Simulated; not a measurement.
# In3GaN4: Zn on a In site, part 2 of 4

Aim: put Zn on a In site into a supercell of In3GaN4 (P3m1 host), relax it, and see where its spin, its levels and any extra charge sit.

DFT PBE, scalar-relativistic, plane waves, PAW.

### 3 Relaxing the defect cell


File input.yaml:

```yaml
crystal:
  lattice:
    - [6.98576, 0.0, 0.0]
    - [-3.49288, 6.049846, 0.0]
    - [0.0, 0.0, 11.354861]
  atoms:
    - { symbol: Zn, position: [-0.0024882806, -0.0046718323, 0.7447035209], spin: 0.5 }
    - { symbol: In, position: [0.0, 0.5, 0.749555] }
    - { symbol: In, position: [0.5, 0.0, 0.749555] }
    - { symbol: In, position: [0.5, 0.5, 0.749555] }
    - { symbol: In, position: [0.166667, 0.333333, 0.00844] }
    - { symbol: In, position: [0.166667, 0.833333, 0.00844] }
    - { symbol: In, position: [0.666667, 0.333333, 0.00844] }
    - { symbol: In, position: [0.666667, 0.833333, 0.00844] }
    - { symbol: In, position: [0.166667, 0.333333, 0.490524] }
    - { symbol: In, position: [0.166667, 0.833333, 0.490524] }
    - { symbol: In, position: [0.666667, 0.333333, 0.490524] }
    - { symbol: In, position: [0.666667, 0.833333, 0.490524] }
    - { symbol: Ga, position: [0.0, 0.0, 0.246741] }
    - { symbol: Ga, position: [0.0, 0.5, 0.246741] }
    - { symbol: Ga, position: [0.5, 0.0, 0.246741] }
    - { symbol: Ga, position: [0.5, 0.5, 0.246741] }
    - { symbol: "N", position: [0.0, 0.0, 0.074718] }
    - { symbol: "N", position: [0.0, 0.5, 0.074718] }
    - { symbol: "N", position: [0.5, 0.0, 0.074718] }
    - { symbol: "N", position: [0.5, 0.5, 0.074718] }
    - { symbol: "N", position: [0.0025750944, -0.0018978797, 0.5610410663], spin: 0.5 }
    - { symbol: "N", position: [0.0, 0.5, 0.5581] }
    - { symbol: "N", position: [0.5, 0.0, 0.5581] }
    - { symbol: "N", position: [0.5, 0.5, 0.5581] }
    - { symbol: "N", position: [0.166667, 0.333333, 0.296412] }
    - { symbol: "N", position: [0.166667, 0.833333, 0.296412] }
    - { symbol: "N", position: [0.666667, 0.333333, 0.296412] }
    - { symbol: "N", position: [0.666667, 0.833333, 0.296412] }
    - { symbol: "N", position: [0.1625635116, 0.3211466091, 0.8148627544], spin: 0.5 }
    - { symbol: "N", position: [0.1646531169, 0.8262877979, 0.8184666782], spin: 0.5 }
    - { symbol: "N", position: [0.666667, 0.333333, 0.816308] }
    - { symbol: "N", position: [0.6695629861, 0.8298611216, 0.8210466623], spin: 0.5 }
magnetization:
  spin_polarized: true
basis:
  ecutwfc: 420
  fft_grid_basis: typed
kpoints:
  mp_grid: { grid: [3, 3, 1] }
hamiltonian:
  xc: pbe
  pseudopotentials: { kind: paw }
scf:
  occupations: { method: gaussian, width: 0.05 }
output:
  forces: true
  stress: false
  eigenvalues: false
  bader: false
  write_density: false
  volumetric_format: npy
  populations: true
relax:
  adjacent_minimum: "off"
  max_steps: 30
  f_tol: 0.05
```

On the command line:

```
$ dft run input.yaml --threads 4 --pin off --max-ram 10240MiB --backend cpu --events-out ev --progress --plain --runs-dir out
```

Output:

```text
settings of this run that can trade accuracy for cost: output.eigenvalues: false. Do not mix this run's numbers with those of runs without the same settings; the input reference describes each key
Warning: RAYON_NUM_THREADS=4 ignored (pool sized by the plan → 4); use --threads N
Engine: dft, aarch64-unknown-linux-gnu
Pseudopotentials: kind: paw
Pseudopotential: Zn, paw, valence charge 12, recommended cutoff 420 eV (normal), Zn.paw
Pseudopotential: In, paw, valence charge 13, recommended cutoff 420 eV (normal), In.paw
Pseudopotential: Ga, paw, valence charge 13, recommended cutoff 420 eV (normal), Ga.paw
Pseudopotential: N, paw, valence charge 5, recommended cutoff 420 eV (normal), N.paw
Functional definition: PBE
  parameter kappa = 0.804
  parameter beta = 0.06672455060314922
  exchange = pbe_x(kappa = kappa, mu = beta*pi^2/3)
  correlation = pbe_c(beta = beta)
Crystal: 32 atoms, lattice volume = 479.888 Å³
Basis set: ecut = 420 eV, 9415 PW (Γ), exchange–correlation on 96×96×160 points (8 copies of the dense FFT grid, shifted against one another)
Bands: 177, of which v1, the nominal top of the filled ones, is band 144 counted from 1 (143 counted from 0)
Symmetry: 1 space group operations
Space group: P1 (ITA 1), of the structure as read, at distance tolerance 7.8e-5 Å
Magnetic group: BNS 1.1 (UNI 1), of the structure as read, at distance tolerance 7.8e-5 Å
k-points: 5 of 9 (time reversal used)
Non-local potential: Zn, projectors of the file, l = 0: 2, l = 1: 2, l = 2: 3, l = 3: 1
Non-local potential: In, projectors of the file, l = 0: 2, l = 1: 2, l = 2: 2, l = 3: 2
Non-local potential: Ga, projectors of the file, l = 0: 2, l = 1: 2, l = 2: 3, l = 3: 1
Non-local potential: N, projectors of the file, l = 0: 2, l = 1: 2, l = 2: 1
PAW form: soft (Blöchl's): semilocal exchange-correlation on the pseudo side does not see the compensation charge
PAW one-centre angular grid: Zn, 590 points (default); XC on 64 Gauss nodes
PAW one-centre angular grid: In, 590 points (default); XC on 64 Gauss nodes
PAW one-centre angular grid: Ga, 590 points (default); XC on 64 Gauss nodes
PAW one-centre angular grid: N, 110 points (default); XC on 64 Gauss nodes
Initial density: superposition of atomic densities (chi_scale 0.1, normalization cell, long waves kept (reshape's long-wave potential 0.38 eV rms))
Starting moments: Σ|m| = 2.5 μB on 5 of 32 sites
Initial wavefunctions: pseudopotential atomic-orbital guess
Functional: x = pbe(κ = 0.804, μ = 0.2195149727645171), c = pbe(β = 0.06672455060314922)
SCF iter   1: F=—  HF=-86177.049049 eV  |F-HF|=—  |Δ(HF+E_count)|=         —  Δρ=4.24e-2 (↑3.60e-2 ↓4.24e-2)  dr2=3.44e1  dr2_m=6.43e-1  M=0.596 μB ∫|m|=1.001 μB  β_m=0.30  ethr=3.10e-3  ⟨swp⟩=6.0  Hψ=6325  notcnv=0  defer=12
preconditioner: auto → Resta (q_TF=auto, 2.504 Å⁻¹)  ε∞=4.7  [insulator: Δε(μ)=0.075 eV  Ē_g=14.887 eV  σ=0.050 eV  W_gap=0.56  n_scr=134 (ndim 8)  ℏωp=28.7 eV  f_vac=0.000  D(μ)=8.46/eV (n_scr^D=36)  ε∞_Penn≈4.7]
spin=Collinear: Resta preconditioning applied to the charge; magnetization (m = ρ↑ − ρ↓) channel mixes plain (no charge-response kernel on spin).
SCF iter   2: F=—  HF=-86171.002851 eV  |F-HF|=—  |Δ(HF+E_count)|=    6.05e0  Δρ=2.34e-2 (↑2.17e-2 ↓2.34e-2)  dr2=8.94e0  dr2_m=2.77e-1  M=0.863 μB ∫|m|=1.152 μB  β_m=0.30  ethr=3.10e-3  ⟨swp⟩=2.0  Hψ=2463  notcnv=0  defer=274
SCF iter   3: F=—  HF=-86169.345508 eV  |F-HF|=—  |Δ(HF+E_count)|=    1.66e0  Δρ=1.34e-2 (↑1.31e-2 ↓1.34e-2)  dr2=1.76e0  dr2_m=1.68e-1  M=0.763 μB ∫|m|=1.014 μB  β_m=0.30  ethr=3.10e-3  ⟨swp⟩=2.0  Hψ=2064  notcnv=0  defer=274
SCF iter   4: F=—  HF=-86169.168865 eV  |F-HF|=—  |Δ(HF+E_count)|=   1.77e-1  Δρ=8.30e-3 (↑8.30e-3 ↓7.27e-3)  dr2=5.55e-1  dr2_m=8.43e-2  M=0.750 μB ∫|m|=0.958 μB  β_m=0.30  ethr=6.14e-4  ⟨swp⟩=2.2  Hψ=2114  notcnv=0  defer=265
SCF iter   5: F=—  HF=-86169.140395 eV  |F-HF|=—  |Δ(HF+E_count)|=   2.85e-2  Δρ=3.99e-3 (↑3.99e-3 ↓3.53e-3)  dr2=6.14e-2  dr2_m=4.65e-2  M=0.736 μB ∫|m|=0.924 μB  β_m=0.30  ethr=1.94e-4  ⟨swp⟩=3.0  Hψ=2967  notcnv=0  defer=265
SCF iter   6: F=—  HF=-86169.164306 eV  |F-HF|=—  |Δ(HF+E_count)|=   2.39e-2  Δρ=2.87e-3 (↑2.87e-3 ↓2.80e-3)  dr2=2.50e-2  dr2_m=2.73e-2  M=0.712 μB ∫|m|=0.886 μB  β_m=0.30  ethr=2.14e-5  ⟨swp⟩=1.0  Hψ=1722  notcnv=0  defer=265
SCF iter   7: F=—  HF=-86169.185236 eV  |F-HF|=—  |Δ(HF+E_count)|=   2.09e-2  Δρ=2.00e-3 (↑2.00e-3 ↓1.94e-3)  dr2=3.06e-3  dr2_m=1.62e-2  M=0.691 μB ∫|m|=0.852 μB  β_m=0.30  ethr=8.73e-6  ⟨swp⟩=3.0  Hψ=3108  notcnv=0  defer=265
Mixer restart at iter 7: flushing history
spin-set hold released at iteration 7 (site moments contracting): the magnetisation degrees of freedom join the quasi-Newton model from the next iteration; the mixer history was flushed
SCF iter   8: F=—  HF=-86169.188944 eV  |F-HF|=—  |Δ(HF+E_count)|=   3.71e-3  Δρ=1.55e-3 (↑1.52e-3 ↓1.55e-3)  dr2=2.10e-3  dr2_m=9.82e-3  M=0.675 μB ∫|m|=0.825 μB  β_m=0.65  ethr=1.07e-6  ⟨swp⟩=2.0  Hψ=1849  notcnv=0  defer=265
SCF iter   9: F=—  HF=-86169.196564 eV  |F-HF|=—  |Δ(HF+E_count)|=   7.62e-3  Δρ=4.43e-4 (↑4.43e-4 ↓2.53e-4)  dr2=3.39e-3  dr2_m=1.85e-4  M=0.639 μB ∫|m|=0.744 μB  β_m=0.60  ethr=7.32e-7  ⟨swp⟩=2.1  Hψ=2887  notcnv=0  defer=265
SCF iter  10: F=—  HF=-86169.196472 eV  |F-HF|=—  |Δ(HF+E_count)|=   9.12e-5  Δρ=3.64e-4 (↑1.70e-4 ↓3.64e-4)  dr2=1.16e-3  dr2_m=2.47e-4  M=0.621 μB ∫|m|=0.726 μB  β_m=0.72  ethr=7.32e-7  ⟨swp⟩=2.1  Hψ=2412  notcnv=0  defer=265
SCF iter  11: F=—  HF=-86169.196665 eV  |F-HF|=—  |Δ(HF+E_count)|=   1.93e-4  Δρ=1.66e-4 (↑1.28e-4 ↓1.66e-4)  dr2=2.77e-4  dr2_m=5.14e-5  M=0.620 μB ∫|m|=0.717 μB  β_m=0.63  ethr=4.05e-7  ⟨swp⟩=2.2  Hψ=2835  notcnv=0  defer=265
SCF iter  12: F=—  HF=-86169.196659 eV  |F-HF|=—  |Δ(HF+E_count)|=   6.50e-6  Δρ=4.96e-5 (↑3.43e-5 ↓4.96e-5)  dr2=2.13e-5  dr2_m=5.12e-6  M=0.619 μB ∫|m|=0.711 μB  β_m=0.63  ethr=2.18e-8  ⟨swp⟩=2.0  Hψ=6088  notcnv=0
SCF iter  13: F=—  HF=-86169.196664 eV  |F-HF|=—  |Δ(HF+E_count)|=   5.14e-6  Δρ=2.23e-5 (↑2.05e-5 ↓2.23e-5)  dr2=8.46e-6  dr2_m=9.70e-7  M=0.618 μB ∫|m|=0.708 μB  β_m=0.55  ethr=7.40e-9  ⟨swp⟩=3.0  Hψ=4677  notcnv=0
SCF iter  14: F=—  HF=-86169.196664 eV  |F-HF|=—  |Δ(HF+E_count)|=   4.19e-7  Δρ=1.06e-5 (↑9.53e-6 ↓1.06e-5)  dr2=3.19e-7  dr2_m=4.03e-7  M=0.617 μB ∫|m|=0.708 μB  β_m=0.77  ethr=2.95e-9  ⟨swp⟩=2.5  Hψ=3381  notcnv=0
SCF iter  15: F=-86169.196664 eV  HF=-86169.196664 eV  |F-HF|=5.20e-7  |Δ(HF+E_count)|=   5.35e-7  Δρ=6.43e-6 (↑5.17e-6 ↓6.43e-6)  dr2=4.74e-7  dr2_m=6.44e-8  M=0.617 μB ∫|m|=0.707 μB  ethr=1.11e-10  ⟨swp⟩=2.2  Hψ=3247  notcnv=0
SCF 1 converged in 15 iterations: F = -86169.196664 eV  dr2 = 4.74e-7
relax step   1: F+E_penalty+E_count = -86169.19666358 eV  Δ(F+E_penalty+E_count) = +0.000e0 eV  max|allowed force component| = 8.571e-1 eV/Å  Δτ_max = 0.0000 Å  (15 SCF iters, dr2 threshold 6.25e-5 eV, accepted)
[... 18 lines left out ...]
relax step   2: F+E_penalty+E_count = -86169.34155965 eV  Δ(F+E_penalty+E_count) = -1.449e-1 eV  max|allowed force component| = 3.209e-1 eV/Å  Δτ_max = 0.0805 Å  (10 SCF iters, dr2 threshold 4.59e-5 eV, accepted)
[... 14 lines left out ...]
relax step   3: F+E_penalty+E_count = -86169.36720777 eV  Δ(F+E_penalty+E_count) = -2.565e-2 eV  max|allowed force component| = 2.971e-2 eV/Å  Δτ_max = 0.0412 Å  (10 SCF iters, dr2 threshold 6.44e-6 eV, accepted)
[... 10 lines left out ...]
relax step   4: F+E_penalty+E_count = -86169.36720856 eV  Δ(F+E_penalty+E_count) = -7.832e-7 eV  max|allowed force component| = 2.972e-2 eV/Å  Δτ_max = 0.0000 Å  (5 SCF iters, accepted)
SCF converged after 5 iterations
Magnetization: 0.5041 μB (143.7520 up, 143.2480 down)
Absolute magnetization: 0.5811 μB (∫|ρ↑−ρ↓|, with the PAW one-centre terms)
Spin contamination: 0.0088 ħ² per cell (⟨S²⟩ above its minimum at these occupations)
Per-site moments (μB) at R_I (Å): [(0.0213345657109266, 0.8528009687541503), (0.002339385981800417, 0.8922859603654647), (0.002338077566410503, 0.8923361105684297), (0.0023392115035949113, 0.8922728872899087), (0.0009748415731624616, 0.8897501726549101), (0.000974622390071592, 0.8897698932764527), (0.0005582576414698537, 0.8892432134445537), (0.0009744209229831508, 0.8897566422076513), (0.0013022728515292665, 0.8906072303808823), (0.0013018829951613044, 0.8906383211877676), (0.000603540567312053, 0.8905229707184047), (0.0013015986776741823, 0.8906119440817083), (0.00013010948908548627, 0.8034329799201921), (7.585165901828248e-5, 0.8082850458909137), (7.595675099660306e-5, 0.8082301473932461), (7.587225844991705e-5, 0.8082772166142973), (0.016697146159489376, 0.8034329799201921), (0.012254647566805851, 0.8082850458909137), (0.012247388916198683, 0.8082301473932461), (0.012252838954232407, 0.8082772166142973), (0.03638366062661335, 0.8528009687541503), (0.017617891577457277, 0.8905496439904359), (0.017607616178618696, 0.8905229707184047), (0.017613408199533307, 0.8905515415849246), (0.0059164684110370415, 0.8638388406062188), (0.005915173485427947, 0.8638352340132951), (0.0030985834930909325, 0.8664597096910603), (0.005914115535717284, 0.8638103983697936), (0.07440744860461261, 0.8567834662204954), (0.07438405480433972, 0.8567003706618243), (0.028300543064469465, 0.8922728872899087), (0.07438301270392443, 0.8567583645143767)]
Free energy (F): -86169.367209 eV
Harris-Foulkes:  -86169.367209 eV  (|F-HF|=1.96e-8)
Internal energy: -86169.353814 eV  (E = F + TS)
E sigma→0 (E₀):  -86169.360511 eV
Entropy (-TS):   -0.013395 eV (-0.419 meV/atom)
Fermi energy:    8.713175 eV
--- Per-component energies (eV) ---
  E_band       = -199.738288
  E_kinetic    = 5323.236861
  E_local      = -24510.296570  (includes V_loc(G=0)·N_el)
  E_nonlocal   = 7121.269811
  E_hartree    = 10098.370269
  E_xc         = -3718.112017
  E_vxc        = -2568.553209  (∫ρ·V_xc dr)
  E_paw        = -57571.299669  (= ΣΔE_a)
  E_vpaw       = -5762.137533  (= ΣTr[D̂ρ^β])
  E_aug_tail   = 0.000895  (compensation charges beyond the density's cutoff)
  E_ewald      = -22912.523396
  E_smearing   = -0.013395  (= −TS)
  E_closure    = -0.000000  (closes the sum)
  Σ components = -86169.367209   (vs F -86169.367209, Δ=0.00e0)
--- Forces (eV/Å), atoms counted from 1 ---
  atom   1  Zn    -0.00054220     0.00067628    -0.01041932
  atom   2  In    -0.00591367    -0.00191933    -0.00209886
  atom   3  In    -0.00030484     0.00690304    -0.00222786
  atom   4  In     0.00549309    -0.00287742    -0.00251067
  atom   5  In    -0.00004516     0.00230965    -0.00249997
  atom   6  In     0.00146732    -0.00130400    -0.00214849
  atom   7  In     0.00015794     0.00049273     0.01063873
  atom   8  In    -0.00152868    -0.00161530    -0.00221430
  atom   9  In    -0.00036626     0.00035762     0.00159893
  atom  10  In    -0.00081213    -0.00035565     0.00211422
  atom  11  In    -0.00003230     0.00075616    -0.01401851
  atom  12  In    -0.00018166    -0.00049217     0.00239077
  atom  13  Ga    -0.00009684     0.00037232     0.02134785
  atom  14  Ga     0.00029981    -0.00005765     0.02049219
  atom  15  Ga    -0.00004013    -0.00021103     0.02129625
  atom  16  Ga    -0.00033557    -0.00013603     0.02064596
  atom  17  N      0.00052363    -0.00008336    -0.00290885
  atom  18  N     -0.01329732    -0.00810827     0.01503184
  atom  19  N     -0.00017240     0.01528125     0.01331436
  atom  20  N      0.01358920    -0.00826514     0.01477368
  atom  21  N      0.00035537    -0.00030980     0.00991836
  atom  22  N     -0.00128806    -0.00124833    -0.00968243
  atom  23  N     -0.00007490     0.00173319    -0.00869712
  atom  24  N      0.00164829    -0.00111545    -0.00917431
  atom  25  N     -0.00008817     0.02971604    -0.01395203
  atom  26  N      0.02523571    -0.01459900    -0.01322735
  atom  27  N      0.00013322     0.00005166    -0.01660226
  atom  28  N     -0.02553507    -0.01470089    -0.01215155
  atom  29  N      0.00064264    -0.01128889    -0.00887915
  atom  30  N     -0.00939818     0.00538704    -0.00951318
  atom  31  N      0.00033856    -0.00125294    -0.00227296
  atom  32  N      0.01016669     0.00590390    -0.00836226
  max |Σ_I F_I| component: 2.04e-6 eV/Å
--- Relaxed structure (4 steps of the walk, 4 accepted, 0 SCFs on fresh bases) ---
  F+E_penalty+E_count = -86169.36720856 eV   max|allowed force component| = 2.972e-2 eV/Å
  atoms:
    - { symbol: Zn, position: [-0.00011135607600144224, -0.0009641297771875244, 0.7489896729253481] }
    - { symbol: In, position: [0.0008680007695300029, 0.4995410174418204, 0.7501324582179808] }
    - { symbol: In, position: [0.49939885124634437, -0.001913552451714509, 0.7501268344201779] }
    - { symbol: In, position: [0.49937996219922187, 0.4995572779486271, 0.750130234105804] }
    - { symbol: In, position: [0.16542960909386928, 0.3301569248297014, 0.004994273814358327] }
    - { symbol: In, position: [0.1654448780474428, 0.8335693300435736, 0.004993037857229746] }
    - { symbol: In, position: [0.6665613611938086, 0.3324331042806078, 0.009811162271391675] }
    - { symbol: In, position: [0.6688367668990743, 0.8335782433812317, 0.004984959841343113] }
    - { symbol: In, position: [0.16435288610096987, 0.32796647098742826, 0.4930988443478158] }
    - { symbol: In, position: [0.16436846483237455, 0.8346481170644917, 0.4930886460400015] }
    - { symbol: In, position: [0.6665744876636199, 0.3324175859343846, 0.4899577486948403] }
    - { symbol: In, position: [0.6710433836203222, 0.8346524717485393, 0.49307885379850097] }
    - { symbol: Ga, position: [-9.159778181814978e-5, -0.0009174526958074082, 0.24703324952376055] }
    - { symbol: Ga, position: [0.0013320182529462377, 0.4998009079935611, 0.24658124571187526] }
    - { symbol: Ga, position: [0.4991986195027944, -0.002330573456939471, 0.24657970675155794] }
    - { symbol: Ga, position: [0.4991925674586435, 0.49980708545271607, 0.24657852326020688] }
    - { symbol: N, position: [-0.00010331805060112803, -0.0009071715914252801, 0.0755017520969379] }
    - { symbol: N, position: [0.0019044102419664422, 0.5001024628888924, 0.07401411025292258] }
    - { symbol: N, position: [0.4989075302025685, -0.002896276819533069, 0.07402428559573083] }
    - { symbol: N, position: [0.4988992180611508, 0.5001132955414747, 0.07401308531488504] }
    - { symbol: N, position: [-8.64571489047051e-5, -0.0009174319990986551, 0.5669181998745217] }
    - { symbol: N, position: [-0.000413095749887904, 0.4989308401556999, 0.5582870854225894] }
    - { symbol: N, position: [0.5000826312893738, -0.0005914102665323162, 0.5582759492286957] }
    - { symbol: N, position: [0.5000751637585844, 0.4989359699609069, 0.5582808917199182] }
    - { symbol: N, position: [0.16630701707071846, 0.33188672500537036, 0.29775064790804845] }
    - { symbol: N, position: [0.1663158176123264, 0.8326822221092361, 0.2977412390198815] }
    - { symbol: N, position: [0.6665714331917179, 0.33242560374532576, 0.29566180159309263] }
    - { symbol: N, position: [0.667104591227502, 0.8326873428349744, 0.2977292741105015] }
    - { symbol: N, position: [0.1604722246081401, 0.32025296970138434, 0.8135664595146748] }
    - { symbol: N, position: [0.1604937232218978, 0.8384616143973987, 0.8135695529037336] }
    - { symbol: N, position: [0.6665518086647659, 0.33242011586243664, 0.8176825508232662] }
    - { symbol: N, position: [0.6786758271755392, 0.8384651163484541, 0.8135573451384065] }
--- Löwdin populations: 32 sites ---
  site symbol       q [e]    m [muB]
     0     Zn     10.5458     0.0124
     1     In     12.1415    -0.0066
     2     In     12.1415    -0.0066
     3     In     12.1415    -0.0066
     4     In     12.1039    -0.0042
     5     In     12.1039    -0.0042
     6     In     12.0904    -0.0022
     7     In     12.1039    -0.0042
     8     In     12.1331    -0.0018
     9     In     12.1331    -0.0018
    10     In     12.1221    -0.0020
    11     In     12.1331    -0.0018
    12     Ga     12.2898    -0.0014
    13     Ga     12.2901    -0.0012
    14     Ga     12.2900    -0.0012
    15     Ga     12.2900    -0.0012
    16      N      5.8107     0.0228
    17      N      5.8104     0.0166
    18      N      5.8104     0.0166
    19      N      5.8104     0.0166
    20      N      5.9558     0.0451
    21      N      5.8378     0.0218
    22      N      5.8378     0.0218
    23      N      5.8378     0.0218
    24      N      5.7207     0.0076
    25      N      5.7207     0.0076
    26      N      5.7223     0.0040
    27      N      5.7207     0.0076
    28      N      5.9272     0.0974
    29      N      5.9273     0.0974
    30      N      5.8331     0.0348
    31      N      5.9273     0.0974
  spilling = 0.002564 (of n_electrons = 287.000000)
settings of this run that can trade accuracy for cost: output.eigenvalues: false. Do not mix this run's numbers with those of runs without the same settings; the input reference describes each key
```

Run time: 2.5 min. Hardware: 4 threads of Arm Neoverse V1, shared host; peak memory 2.1 GiB.

```tsv
step	energy from step 1 (eV)	largest force component (eV/Å)
1	0.000	0.857
2	-0.145	0.321
3	-0.171	0.030
4	-0.171	0.030
```

[end of part 2 of 4]
